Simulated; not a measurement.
# SnO2: energy landscapes, part 2 of 3

The task, for SnO2: disturb the structure and relax it again.

DFT LDA, scalar-relativistic, plane waves, PAW. The steps go on from the part before.

**8. Relaxing from there**

input.yaml reads:

```yaml
crystal:
  lattice:
    - [4.7212714577, 0.0, 0.0]
    - [0.0, 4.7242464993, 0.0]
    - [0.0, 0.0, 3.190019402]
  atoms:
    - { symbol: Sn, position: [0.5087894049, 0.4893531006, 0.504349132] }
    - { symbol: Sn, position: [0.0087894049, -0.0106468994, 0.004349132] }
    - { symbol: O, position: [0.3011722573, 0.3118955778, -0.002174566] }
    - { symbol: O, position: [0.8011722573, 0.1987513216, 0.497825434] }
    - { symbol: O, position: [0.1900383379, 0.8118955778, 0.497825434] }
    - { symbol: O, position: [0.6900383379, 0.6987513216, -0.002174566] }
basis:
  ecutwfc: 420
kpoints:
  mp_grid: { grid: [6, 6, 8] }
hamiltonian:
  xc: lda
scf:
  occupations: { method: gaussian, width: 0.05 }
output:
  forces: true
  stress: true
  eigenvalues: true
relax:
  adjacent_minimum: "off"
  f_tol: 0.01
  max_steps: 80
  cell: { stress_tol: 0.1 }
```

Run with:

```bash
$ dft run input.yaml --threads 1 --pin off --max-ram 2560MiB --backend cpu --events-out ev --progress --plain --runs-dir out
```

Log:

```text
Warning: RAYON_NUM_THREADS=1 ignored (pool sized by the plan → 1); use --threads N
Engine: dft, x86_64-unknown-linux-gnu
Pseudopotentials: kind: paw
Pseudopotential: Sn, paw, valence charge 14, recommended cutoff 420 eV (normal), Sn.paw
Pseudopotential: O, paw, valence charge 6, recommended cutoff 420 eV (normal), O.paw
Functional definition: SPW92
  exchange = slater_x
  correlation = pw_c
Crystal: 6 atoms, lattice volume = 71.152 Å³
Basis set: ecut = 420 eV, 1411 PW (Γ)
Bands: 32, of which v1, the nominal top of the filled ones, is band 26 counted from 1 (25 counted from 0)
Symmetry: 1 space group operations
Space group: P1 (ITA 1), of the structure as read, at distance tolerance 4.1e-5 Å
k-points: 148 of 288 (time reversal used)
Non-local potential: Sn, projectors of the file, l = 0: 2, l = 1: 2, l = 2: 2, l = 3: 2
Non-local potential: O, projectors of the file, l = 0: 2, l = 1: 2, l = 2: 1
PAW form: soft (Blöchl's): semilocal exchange-correlation on the pseudo side does not see the compensation charge
PAW frozen core: Sn, regenerated for the run's functional, and the local potential with it (the file was generated under x = pbe(κ = 0.804, μ = 0.2195149727645171), c = pbe(β = 0.06672455060314922))
PAW frozen core: O, regenerated for the run's functional, and the local potential with it (the file was generated under x = pbe(κ = 0.804, μ = 0.2195149727645171), c = pbe(β = 0.06672455060314922))
PAW one-centre angular grid: Sn, 590 points (default); XC on 64 Gauss nodes
PAW one-centre angular grid: O, 110 points (default); XC on 64 Gauss nodes
Initial density: superposition of atomic densities (neutral atoms: chi_scale 0, normalization atom), corrected by the library's trained network
Initial wavefunctions: pseudopotential atomic-orbital guess
Functional: x = slater, c = lda
SCF iter   1: F=—  HF=-13980.272546 eV  |F-HF|=—  |Δ(HF+E_count)|=         —  Δρ=1.88e-2  dr2=2.08e-1  ethr=1.77e-3  ⟨swp⟩=6.0  Hψ=20839  notcnv=0  defer=5
preconditioner: auto → Resta (q_TF=auto, 2.589 Å⁻¹)  ε∞=3.7  [insulator: Δε(μ)=1.005 eV  Ē_g=19.433 eV  σ=0.050 eV  W_gap=1.00  n_scr=18 (ndim 8)  ℏωp=31.7 eV  f_vac=0.024  D(μ)=0.00/eV (n_scr^D=0)  ε∞_Penn≈3.7]
SCF iter   2: F=—  HF=-13980.211957 eV  |F-HF|=—  |Δ(HF+E_count)|=   6.06e-2  Δρ=4.92e-3  dr2=6.84e-3  ethr=4.01e-4  ⟨swp⟩=2.3  Hψ=8253  notcnv=0  defer=256
SCF iter   3: F=—  HF=-13980.209565 eV  |F-HF|=—  |Δ(HF+E_count)|=   2.39e-3  Δρ=2.11e-3  dr2=1.69e-3  ethr=1.32e-5  ⟨swp⟩=2.6  Hψ=8087  notcnv=0  defer=256
SCF iter   4: F=—  HF=-13980.209016 eV  |F-HF|=—  |Δ(HF+E_count)|=   5.49e-4  Δρ=3.79e-4  dr2=7.21e-5  ethr=3.25e-6  ⟨swp⟩=2.0  Hψ=8151  notcnv=0  defer=256
SCF iter   5: F=—  HF=-13980.209012 eV  |F-HF|=—  |Δ(HF+E_count)|=   3.66e-6  Δρ=1.47e-4  dr2=1.21e-5  ethr=1.39e-7  ⟨swp⟩=2.0  Hψ=5888  notcnv=0  defer=256
SCF iter   6: F=—  HF=-13980.209011 eV  |F-HF|=—  |Δ(HF+E_count)|=   1.15e-6  Δρ=6.50e-5  dr2=2.45e-6  ethr=2.34e-8  ⟨swp⟩=2.0  Hψ=6158  notcnv=0  defer=256
SCF iter   7: F=—  HF=-13980.209011 eV  |F-HF|=—  |Δ(HF+E_count)|=   6.93e-8  Δρ=1.77e-5  dr2=2.16e-7  ethr=4.71e-9  ⟨swp⟩=2.2  Hψ=5924  notcnv=0  defer=256
SCF iter   8: F=-13980.209011 eV  HF=-13980.209011 eV  |F-HF|=4.93e-9  |Δ(HF+E_count)|=   1.41e-9  Δρ=3.77e-6  dr2=8.96e-9  ethr=1.92e-10  ⟨swp⟩=10.0  Hψ=20640  notcnv=0
SCF 1 converged in 8 iterations: F = -13980.209011 eV  dr2 = 8.96e-9
relax step   1: F+E_penalty+E_count = -13980.20901120 eV  Δ(F+E_penalty+E_count) = +0.000e0 eV  max|allowed force component| = 1.200e0 eV/Å  Δτ_max = 0.0000 Å  P = +1.172 GPa  Ω = 71.152 Å³  (8 SCF iters, dr2 threshold 1.00e-7 eV, accepted)
Crystal: 6 atoms, lattice volume = 71.076 Å³
Initial density: handed on by an earlier stage of this run
Initial wavefunctions: those handed on with the density
iter 1 solved again at ethr=1.75e-5 eV; its pass at ethr=3.10e-3 eV (dr2=9.11e-3 eV) is discarded
SCF iter   1: F=—  HF=-13980.315368 eV  |F-HF|=—  |Δ(HF+E_count)|=         —  Δρ=4.47e-3  dr2=9.42e-3  ethr=1.75e-5  ⟨swp⟩=2.0  Hψ=23026  notcnv=0
preconditioner: auto → Resta (q_TF=auto, 2.590 Å⁻¹)  ε∞=3.7  [insulator: Δε(μ)=1.172 eV  Ē_g=19.491 eV  σ=0.050 eV  W_gap=1.00  n_scr=18 (ndim 8)  ℏωp=31.8 eV  f_vac=0.014  D(μ)=0.00/eV (n_scr^D=0)  ε∞_Penn≈3.7]
SCF iter   2: F=—  HF=-13980.312355 eV  |F-HF|=—  |Δ(HF+E_count)|=   3.01e-3  Δρ=2.06e-3  dr2=1.80e-3  ethr=1.75e-5  ⟨swp⟩=2.5  Hψ=8963  notcnv=0
SCF iter   3: F=—  HF=-13980.311896 eV  |F-HF|=—  |Δ(HF+E_count)|=   4.59e-4  Δρ=8.20e-4  dr2=4.18e-4  ethr=3.47e-6  ⟨swp⟩=2.0  Hψ=8458  notcnv=0
SCF iter   4: F=—  HF=-13980.311813 eV  |F-HF|=—  |Δ(HF+E_count)|=   8.28e-5  Δρ=2.69e-4  dr2=5.12e-5  ethr=8.03e-7  ⟨swp⟩=2.0  Hψ=6112  notcnv=0
SCF iter   5: F=—  HF=-13980.311802 eV  |F-HF|=—  |Δ(HF+E_count)|=   1.15e-5  Δρ=8.97e-5  dr2=5.70e-6  ethr=9.84e-8  ⟨swp⟩=2.1  Hψ=6186  notcnv=0
SCF iter   6: F=—  HF=-13980.311800 eV  |F-HF|=—  |Δ(HF+E_count)|=   1.25e-6  Δρ=4.20e-5  dr2=1.16e-6  ethr=1.10e-8  ⟨swp⟩=2.0  Hψ=6610  notcnv=0
SCF iter   7: F=-13980.311800 eV  HF=-13980.311800 eV  |F-HF|=2.23e-8  |Δ(HF+E_count)|=   1.63e-7  Δρ=1.34e-5  dr2=8.88e-8  ethr=1.15e-9  ⟨swp⟩=6.5  Hψ=20248  notcnv=0
SCF 2 converged in 7 iterations: F = -13980.311800 eV  dr2 = 8.88e-8
relax step   2: F+E_penalty+E_count = -13980.31180016 eV  Δ(F+E_penalty+E_count) = -1.028e-1 eV  max|allowed force component| = 7.100e-1 eV/Å  Δτ_max = 0.0310 Å  P = +0.431 GPa  Ω = 71.076 Å³  energy of the carried Pulay correction = +5.260e-4 eV  (7 SCF iters, dr2 threshold 6.00e-7 eV, accepted)
Crystal: 6 atoms, lattice volume = 71.106 Å³
iter 1 solved again at ethr=6.05e-5 eV; its pass at ethr=3.10e-3 eV (dr2=3.15e-2 eV) is discarded
SCF iter   1: F=—  HF=-13980.377688 eV  |F-HF|=—  |Δ(HF+E_count)|=         —  Δρ=9.83e-3  dr2=3.28e-2  ethr=6.05e-5  ⟨swp⟩=1.3  Hψ=23359  notcnv=0
preconditioner: auto → Resta (q_TF=auto, 2.590 Å⁻¹)  ε∞=3.6  [insulator: Δε(μ)=1.170 eV  Ē_g=19.512 eV  σ=0.050 eV  W_gap=1.00  n_scr=18 (ndim 8)  ℏωp=31.8 eV  f_vac=0.015  D(μ)=0.00/eV (n_scr^D=0)  ε∞_Penn≈3.6]
SCF iter   2: F=—  HF=-13980.364625 eV  |F-HF|=—  |Δ(HF+E_count)|=   1.31e-2  Δρ=4.15e-3  dr2=4.91e-3  ethr=6.05e-5  ⟨swp⟩=2.0  Hψ=9471  notcnv=0
SCF iter   3: F=—  HF=-13980.363085 eV  |F-HF|=—  |Δ(HF+E_count)|=   1.54e-3  Δρ=1.08e-3  dr2=5.91e-4  ethr=9.44e-6  ⟨swp⟩=3.0  Hψ=8480  notcnv=0
SCF iter   4: F=—  HF=-13980.363051 eV  |F-HF|=—  |Δ(HF+E_count)|=   3.40e-5  Δρ=5.53e-4  dr2=1.81e-4  ethr=1.14e-6  ⟨swp⟩=2.2  Hψ=6998  notcnv=0
SCF iter   5: F=—  HF=-13980.363026 eV  |F-HF|=—  |Δ(HF+E_count)|=   2.51e-5  Δρ=1.65e-4  dr2=1.95e-5  ethr=3.49e-7  ⟨swp⟩=2.2  Hψ=5681  notcnv=0
SCF iter   6: F=—  HF=-13980.363024 eV  |F-HF|=—  |Δ(HF+E_count)|=   1.96e-6  Δρ=8.79e-5  dr2=4.90e-6  ethr=3.75e-8  ⟨swp⟩=2.0  Hψ=6553  notcnv=0
SCF iter   7: F=-13980.363023 eV  HF=-13980.363023 eV  |F-HF|=5.94e-8  |Δ(HF+E_count)|=   1.05e-6  Δρ=1.47e-5  dr2=1.39e-7  ethr=1.15e-9  ⟨swp⟩=4.2  Hψ=20613  notcnv=0
SCF 3 converged in 7 iterations: F = -13980.363023 eV  dr2 = 1.39e-7
relax step   3: F+E_penalty+E_count = -13980.36302282 eV  Δ(F+E_penalty+E_count) = -5.122e-2 eV  max|allowed force component| = 1.397e-2 eV/Å  Δτ_max = 0.0525 Å  P = +0.117 GPa  Ω = 71.106 Å³  energy of the carried Pulay correction = +3.163e-4 eV  (7 SCF iters, dr2 threshold 6.00e-7 eV, accepted)
Crystal: 6 atoms, lattice volume = 71.145 Å³
iter 1 solved again at ethr=5.68e-8 eV; its pass at ethr=3.10e-3 eV (dr2=2.96e-5 eV) is discarded
SCF iter   1: F=—  HF=-13980.362824 eV  |F-HF|=—  |Δ(HF+E_count)|=         —  Δρ=3.39e-4  dr2=2.98e-5  ethr=5.68e-8  ⟨swp⟩=2.2  Hψ=23199  notcnv=0
preconditioner: auto → Resta (q_TF=auto, 2.589 Å⁻¹)  ε∞=3.6  [insulator: Δε(μ)=1.161 eV  Ē_g=19.502 eV  σ=0.050 eV  W_gap=1.00  n_scr=18 (ndim 8)  ℏωp=31.7 eV  f_vac=0.015  D(μ)=0.00/eV (n_scr^D=0)  ε∞_Penn≈3.6]
SCF iter   2: F=—  HF=-13980.362817 eV  |F-HF|=—  |Δ(HF+E_count)|=   7.58e-6  Δρ=1.61e-4  dr2=6.72e-6  ethr=5.68e-8  ⟨swp⟩=2.6  Hψ=8722  notcnv=0
SCF iter   3: F=—  HF=-13980.362815 eV  |F-HF|=—  |Δ(HF+E_count)|=   1.52e-6  Δρ=5.37e-5  dr2=1.42e-6  ethr=1.29e-8  ⟨swp⟩=3.0  Hψ=8669  notcnv=0
SCF iter   4: F=—  HF=-13980.362815 eV  |F-HF|=—  |Δ(HF+E_count)|=   3.03e-7  Δρ=1.47e-5  dr2=1.60e-7  ethr=2.73e-9  ⟨swp⟩=2.0  Hψ=6533  notcnv=0
SCF iter   5: F=-13980.362815 eV  HF=-13980.362815 eV  |F-HF|=1.22e-8  |Δ(HF+E_count)|=   2.43e-8  Δρ=6.68e-6  dr2=2.36e-8  ethr=1.37e-10  ⟨swp⟩=5.2  Hψ=16837  notcnv=0
SCF 4 converged in 5 iterations: F = -13980.362815 eV  dr2 = 2.36e-8
relax step   4: F+E_penalty+E_count = -13980.36281491 eV  Δ(F+E_penalty+E_count) = +2.079e-4 eV  max|allowed force component| = 7.353e-4 eV/Å  Δτ_max = 0.0026 Å  P = +0.007 GPa  Ω = 71.145 Å³  energy of the carried Pulay correction = +4.857e-5 eV  (5 SCF iters, dr2 threshold 7.14e-8 eV, accepted)
Initial wavefunctions: pseudopotential atomic-orbital guess (no wavefunctions were taken with the density)
iter 1 solved again at ethr=2.03e-8 eV; its pass at ethr=3.10e-3 eV (dr2=1.05e-5 eV) is discarded
SCF iter   1: F=—  HF=-13980.362847 eV  |F-HF|=—  |Δ(HF+E_count)|=         —  Δρ=7.25e-6  dr2=2.30e-8  ethr=2.03e-8  ⟨swp⟩=3.7  Hψ=34705  notcnv=0
preconditioner: auto → Resta (q_TF=auto, 2.589 Å⁻¹)  ε∞=3.6  [insulator: Δε(μ)=1.161 eV  Ē_g=19.503 eV  σ=0.050 eV  W_gap=1.00  n_scr=18 (ndim 8)  ℏωp=31.7 eV  f_vac=0.015  D(μ)=0.00/eV (n_scr^D=0)  ε∞_Penn≈3.6]
SCF iter   2: F=—  HF=-13980.362847 eV  |F-HF|=—  |Δ(HF+E_count)|=   4.97e-7  Δρ=3.33e-6  dr2=5.96e-9  ethr=4.43e-11  ⟨swp⟩=3.0  Hψ=8279  notcnv=0
SCF iter   3: F=—  HF=-13980.362847 eV  |F-HF|=—  |Δ(HF+E_count)|=  1.93e-10  Δρ=1.88e-6  dr2=2.04e-9  ethr=1.15e-11  ⟨swp⟩=2.2  Hψ=5839  notcnv=0
SCF iter   4: F=-13980.362847 eV  HF=-13980.362847 eV  |F-HF|=1.16e-10  |Δ(HF+E_count)|=  1.96e-10  Δρ=5.91e-7  dr2=2.05e-10  ethr=1.00e-12  ⟨swp⟩=4.5  Hψ=21620  notcnv=0
SCF 5 converged in 4 iterations: F = -13980.362847 eV  dr2 = 2.05e-10
relax step   5: F+E_penalty+E_count = -13980.36284684 eV  Δ(F+E_penalty+E_count) = -3.193e-5 eV  max|allowed force component| = 7.412e-4 eV/Å  Δτ_max = 0.0000 Å  P = +0.005 GPa  Ω = 71.145 Å³  stress off target by 4.34e-2 GPa  SCF on the basis re-selected at this cell (its energy is not comparable with the rows above)  (4 SCF iters)
basis re-selected at this cell: Δ(F+E_penalty+E_count) = -3.193e-5 eV, ΔP = -0.002 GPa vs the last step (what re-selecting the basis moved, of the pressure what is left beyond the Pulay correction that the steps carried, after the strain that the cell walked since its last selection, with what the two solves' SCF thresholds leave and, on support functions, any second-order correction that the steps lacked; it is no measure of the basis error at this ecutwfc). This SCF's stress stands 4.34e-2 GPa from its target on what of the cell is left free (relax.cell.stress_tol is 1.00e-1 GPa) and its largest allowed force component is 7.41e-4 eV/Å (relax.f_tol is 1.00e-2 eV/Å): within both
SCF converged after 4 iterations
Free energy (F): -13980.362847 eV
Harris-Foulkes:  -13980.362847 eV  (|F-HF|=1.16e-10)
Internal energy: -13980.362847 eV  (E = F + TS)
E sigma→0 (E₀):  -13980.362847 eV
Fermi energy:    9.827105 eV
--- Per-component energies (eV) ---
  E_band       = -127.129088
  E_kinetic    = 1081.638357
  E_local      = -2850.441168  (includes V_loc(G=0)·N_el)
  E_nonlocal   = 151.071093
  E_hartree    = 1474.993515
  E_xc         = -1042.093839
  E_vxc        = -564.549114  (∫ρ·V_xc dr)
  E_paw        = -8602.800656  (= ΣΔE_a)
  E_vpaw       = -894.845339  (= ΣTr[D̂ρ^β])
  E_aug_tail   = 0.010191  (compensation charges beyond the density's cutoff)
  E_ewald      = -4193.977823
  E_core_change = 1.237482  (= ΣΔE_core)
  E_smearing   = -0.000000  (= −TS)
  E_closure    = 0.000000  (closes the sum)
  Σ components = -13980.362847   (vs F -13980.362847, Δ=0.00e0)
--- Forces (eV/Å), atoms counted from 1 ---
  atom   1  Sn    -0.00011098     0.00009340     0.00015397
  atom   2  Sn     0.00014447    -0.00014735     0.00011947
  atom   3  O      0.00074103     0.00019574    -0.00008535
  atom   4  O     -0.00017470     0.00005551    -0.00014834
  atom   5  O     -0.00034298     0.00041438     0.00006569
  atom   6  O     -0.00025806    -0.00061033    -0.00010404
  max |Σ_I F_I| component: 1.41e-6 eV/Å
--- Stress (GPa, compression-positive) ---
        0.009218      -0.038556      -0.003833
       -0.038556      -0.002327       0.004525
       -0.003833       0.004525       0.008021
  P = ⅓ Tr σ = 0.0050 GPa (0.050 kbar)
--- Band table (eV; the first three rows and the last of 148) ---
  k-point 0: bands = ["-11.7752", "-11.0005", "-10.7188", "-10.7005", "-10.6996", "-10.6178", "-10.5580", "-10.4620", "-10.4414", "-10.4409", "-9.5548", "-7.5931", "-7.5908", "-5.7328", "0.9592", "5.0721", "5.0727", "5.1676", "6.0335", "7.1690", "7.3159", "7.9748", "7.9766", "8.4452", "8.4465", "9.2465", "10.4077", "15.1957", "15.3403", "15.3418", "19.3716", "19.5032"]
  k-point 1: bands = ["-11.7004", "-10.9087", "-10.8471", "-10.8459", "-10.6892", "-10.6314", "-10.5513", "-10.4632", "-10.4627", "-10.4626", "-9.4671", "-7.3465", "-7.3444", "-5.8531", "0.9345", "5.0487", "5.2187", "5.2193", "6.1388", "6.1484", "7.1978", "7.3873", "7.3891", "8.4800", "8.4813", "9.1098", "11.3709", "15.5187", "15.9974", "15.9989", "18.4255", "20.4335"]
  k-point 2: bands = ["-11.5044", "-11.1485", "-11.1472", "-10.7740", "-10.6134", "-10.6100", "-10.5335", "-10.5050", "-10.5045", "-10.4658", "-9.1595", "-6.7999", "-6.7981", "-6.2371", "0.9360", "4.5133", "4.9039", "5.5650", "5.5653", "6.3525", "6.3542", "6.4445", "6.7134", "8.3775", "8.3791", "8.7228", "12.9669", "15.9984", "17.4335", "17.4349", "17.8352", "20.7704"]
  k-point 147: bands = ["-11.5053", "-11.5037", "-11.0445", "-11.0440", "-10.5618", "-10.5613", "-10.4822", "-10.4816", "-10.4441", "-10.4434", "-7.5352", "-7.5332", "-6.1626", "-6.1615", "1.0516", "1.0524", "4.0890", "4.0902", "6.6209", "6.6221", "6.8148", "6.8150", "8.2621", "8.2625", "8.3998", "8.4018", "13.9535", "13.9542", "17.9106", "17.9122", "20.0203", "20.0205"]
--- Relaxed structure (4 steps of the walk, 4 accepted, 1 SCFs on fresh bases) ---
  F+E_penalty+E_count = -13980.36284684 eV   max|allowed force component| = 7.412e-4 eV/Å   (the final SCF, on the basis selected at the relaxed cell)
  cell:  # Å, volume = 71.1446 Å³
    - [4.721809095133519, 0.0004452904612564155, 9.950475410638732e-5]
    - [0.00044557105466397324, 4.722621626209132, -0.00011848199571710426]
    - [6.723233328872157e-5, -8.000426421044e-5, 3.19043964921937]
  atoms:
    - { symbol: Sn, position: [0.5000043460226126, 0.4999952282184192, 0.4999989115028752] }
    - { symbol: Sn, position: [4.1204502041603924e-6, -4.4920557302799875e-6, -1.8017091672786643e-6] }
    - { symbol: O, position: [0.30602202689215535, 0.3060990236390165, 1.1757459090395598e-7] }
    - { symbol: O, position: [0.8060470446910851, 0.19390035979358547, 0.5000150683656768] }
    - { symbol: O, position: [0.19396318691130035, 0.8060912817920087, 0.4999850029163723] }
    - { symbol: O, position: [0.6939592752326429, 0.6939185986127003, 2.70134965230217e-6] }
```

Wall time 1.8 min (1 thread of AMD EPYC 7R13 (Zen 3), shared host); peak memory 0.57 GiB.

Step by step:

```csv
step,energy from step 1 (eV/cell),largest force component (eV/Å),pressure (GPa),volume (Å³)
1,0.0000,1.2002,1.17,71.15
2,-0.1028,0.7100,0.43,71.08
3,-0.1540,0.0140,0.12,71.11
4,-0.1538,0.0007,0.01,71.14
5,-0.1538,0.0007,0.00,71.14
```

Step 1 is the start. Step 5 repeats the geometry before it on a plane-wave basis chosen anew for that cell, so its energy need not be comparable with the rows above.

|  | before | after | change |
| --- | --- | --- | --- |
| a (Å) | 4.721 | 4.722 | 0.0 % |
| b (Å) | 4.724 | 4.723 | 0.0 % |
| c (Å) | 3.190 | 3.190 | 0.0 % |
| γ (°) | 90.00 | 89.99 | 0.0 % |
| volume (Å³/atom) | 11.86 | 11.86 | 0.0 % |
| shortest distance (Å) | 1.947 | 2.044 | +5.0 % |
| space group (0.01 Å) | P1 | P4_2/mnm | changed |

**9. Variant: ecutwfc 300 eV**

input.yaml reads:

```yaml
crystal:
  lattice:
    - [4.7218090951, 0.0004452905, 9.95048e-05]
    - [0.0004455711, 4.7226216262, -0.000118482]
    - [6.72323e-05, -8.00043e-05, 3.1904396492]
  atoms:
    - { symbol: Sn, position: [0.500004346, 0.4999952282, 0.4999989115] }
    - { symbol: Sn, position: [4.1205e-06, -4.4921e-06, -1.8017e-06] }
    - { symbol: O, position: [0.3060220269, 0.3060990236, 1.176e-07] }
    - { symbol: O, position: [0.8060470447, 0.1939003598, 0.5000150684] }
    - { symbol: O, position: [0.1939631869, 0.8060912818, 0.4999850029] }
    - { symbol: O, position: [0.6939592752, 0.6939185986, 2.7013e-06] }
basis:
  ecutwfc: "300 eV"
kpoints:
  mp_grid: { grid: [6, 6, 8] }
hamiltonian:
  xc: lda
scf:
  occupations: { method: gaussian, width: 0.05 }
output:
  forces: true
  eigenvalues: true
  stress: true
```

Run with:

```bash
$ dft run input.yaml --threads 1 --pin off --max-ram 2560MiB --backend cpu --events-out ev --progress --plain --runs-dir out
```

Log, cut to the lines that bear on the results:

```text
Warning: at least one further symmetry operation maps every atom of the structure, as the run holds it, onto an atom to within 2.58e-5 (fractional), and is not used: no operation is sought that the atoms, as the run holds them, miss by more than 2.00e-5, twice crystal.symmetry.tolerance [...]
Warning: basis.ecutwfc = 300 eV is below the records' recommended 420 eV, and the density's cutoff is lower with it unless basis.ecutrho_ratio is high enough to keep the records' density cutoff: compare with a run at a higher cutoff
Warning: RAYON_NUM_THREADS=1 ignored (pool sized by the plan → 1); use --threads N
[...]
Pseudopotentials: kind: paw
[...]
SCF converged after 8 iterations
Free energy (F): -13978.260072 eV
[...]
E sigma→0 (E₀):  -13978.260072 eV
Fermi energy:    9.826623 eV
[...]
--- Forces (eV/Å), atoms counted from 1 ---
  atom   1  Sn    -0.00010124     0.00008199     0.00016831
  atom   2  Sn     0.00014952    -0.00015311     0.00012879
  atom   3  O      0.04154024     0.04075313    -0.00025253
  atom   4  O      0.04068834    -0.04071537    -0.00017453
  atom   5  O     -0.04112674     0.04111552     0.00007682
  atom   6  O     -0.04115017    -0.04108212     0.00005318
[...]
--- Stress (GPa, compression-positive) ---
        1.016512      -0.038173      -0.002393
       -0.038173       1.004814       0.003892
       -0.002393       0.003892       1.149350
  P = ⅓ Tr σ = 1.0569 GPa (10.569 kbar)
--- Band table (eV; the first three rows and the last of 148) ---
[...]
```

Wall time 16 s (1 thread of AMD EPYC 7R13 (Zen 3), shared host); peak memory 0.49 GiB.

| run | ending | energy change | pressure (GPa) | gap (eV) | force (eV/Å) | cycles | time |
| --- | --- | --- | --- | --- | --- | --- | --- |
| step 8 | converged | 0 | 0.0 | 1.16 | 0.00 | - | 1.8 min |
| variant | converged | +350.5 meV/atom | 1.1 | 1.06 | 0.06 | 8 | 16 s |

Changing the cutoff moves the energy by +350.5 meV/atom, and the pressure goes from 0.0 to 1.1 GPa, the gap on the mesh goes from 1.16 to 1.06 eV and the largest force goes from 0.00 to 0.06 eV/Å. The lower cutoff gives the higher energy: the smaller basis describes the state less well. The log warns that the cutoff is under what these potentials recommend, so the shift is basis error. The variant is not converged in its settings.

**10. Breaking the symmetry**

All atoms moved at random, sigma 0.05 Å a component. Displacements in the unstrained cell, with the mean shift removed:

| atom | ux (Å) | uy (Å) | uz (Å) |
| --- | --- | --- | --- |
| Sn1 | -0.050 | -0.041 | -0.028 |
| Sn2 | 0.088 | -0.005 | -0.054 |
| O3 | 0.024 | 0.038 | 0.081 |
| O4 | 0.012 | -0.048 | -0.016 |
| O5 | -0.002 | 0.006 | 0.000 |
| O6 | -0.072 | 0.051 | 0.017 |

**11. The disturbed cell, one point**

input.yaml reads:

```yaml
crystal:
  lattice:
    - [4.7212714577, 0.0, 0.0]
    - [0.0, 4.7242464993, 0.0]
    - [0.0, 0.0, 3.190019402]
  atoms:
    - { symbol: Sn, position: [0.4894050065, 0.4912393173, 0.4913160307] }
    - { symbol: Sn, position: [0.0185715522, -0.0011571888, -0.0169486798] }
    - { symbol: O, position: [0.3106979168, 0.3145237288, 0.0253277148] }
    - { symbol: O, position: [0.8080917365, 0.1833335388, 0.4950020812] }
    - { symbol: O, position: [0.1940897426, 0.8078533555, 0.4999821885] }
    - { symbol: O, position: [0.6791440455, 0.7042072483, 0.0053206646] }
basis:
  ecutwfc: 420
kpoints:
  mp_grid: { grid: [6, 6, 8] }
hamiltonian:
  xc: lda
scf:
  occupations: { method: gaussian, width: 0.05 }
output:
  forces: true
  stress: true
  eigenvalues: true
```

Run with:

```bash
$ dft run input.yaml --threads 1 --pin off --max-ram 2560MiB --backend cpu --events-out ev --progress --plain --runs-dir out
```

Log, cut to the lines that bear on the results:

```text
Warning: RAYON_NUM_THREADS=1 ignored (pool sized by the plan → 1); use --threads N
[...]
Pseudopotentials: kind: paw
Pseudopotential: Sn, paw, valence charge 14, recommended cutoff 420 eV (normal), Sn.paw
Pseudopotential: O, paw, valence charge 6, recommended cutoff 420 eV (normal), O.paw
Functional definition: SPW92
[...]
Crystal: 6 atoms, lattice volume = 71.152 Å³
Basis set: ecut = 420 eV, 1411 PW (Γ)
[...]
  atom   3  O     -1.28569582    -1.26028108    -2.06353672
  atom   4  O     -0.05930052     0.58701033    -0.10710788
  atom   5  O      0.45231613    -0.48418748    -0.55217139
  atom   6  O      0.40682158    -0.14019048    -0.48926140
[...]
--- Stress (GPa, compression-positive) ---
        0.923273       0.583351       1.633977
        0.583350       1.996927       2.834836
        1.633977       2.834835       4.933722
  P = ⅓ Tr σ = 2.6180 GPa (26.180 kbar)
--- Band table (eV; the first three rows and the last of 148) ---
[...]
```

Run time: 23 s. Hardware: 1 thread of AMD EPYC 7R13 (Zen 3), shared host; peak memory 0.54 GiB.

(Continued in part 3 of 3.)
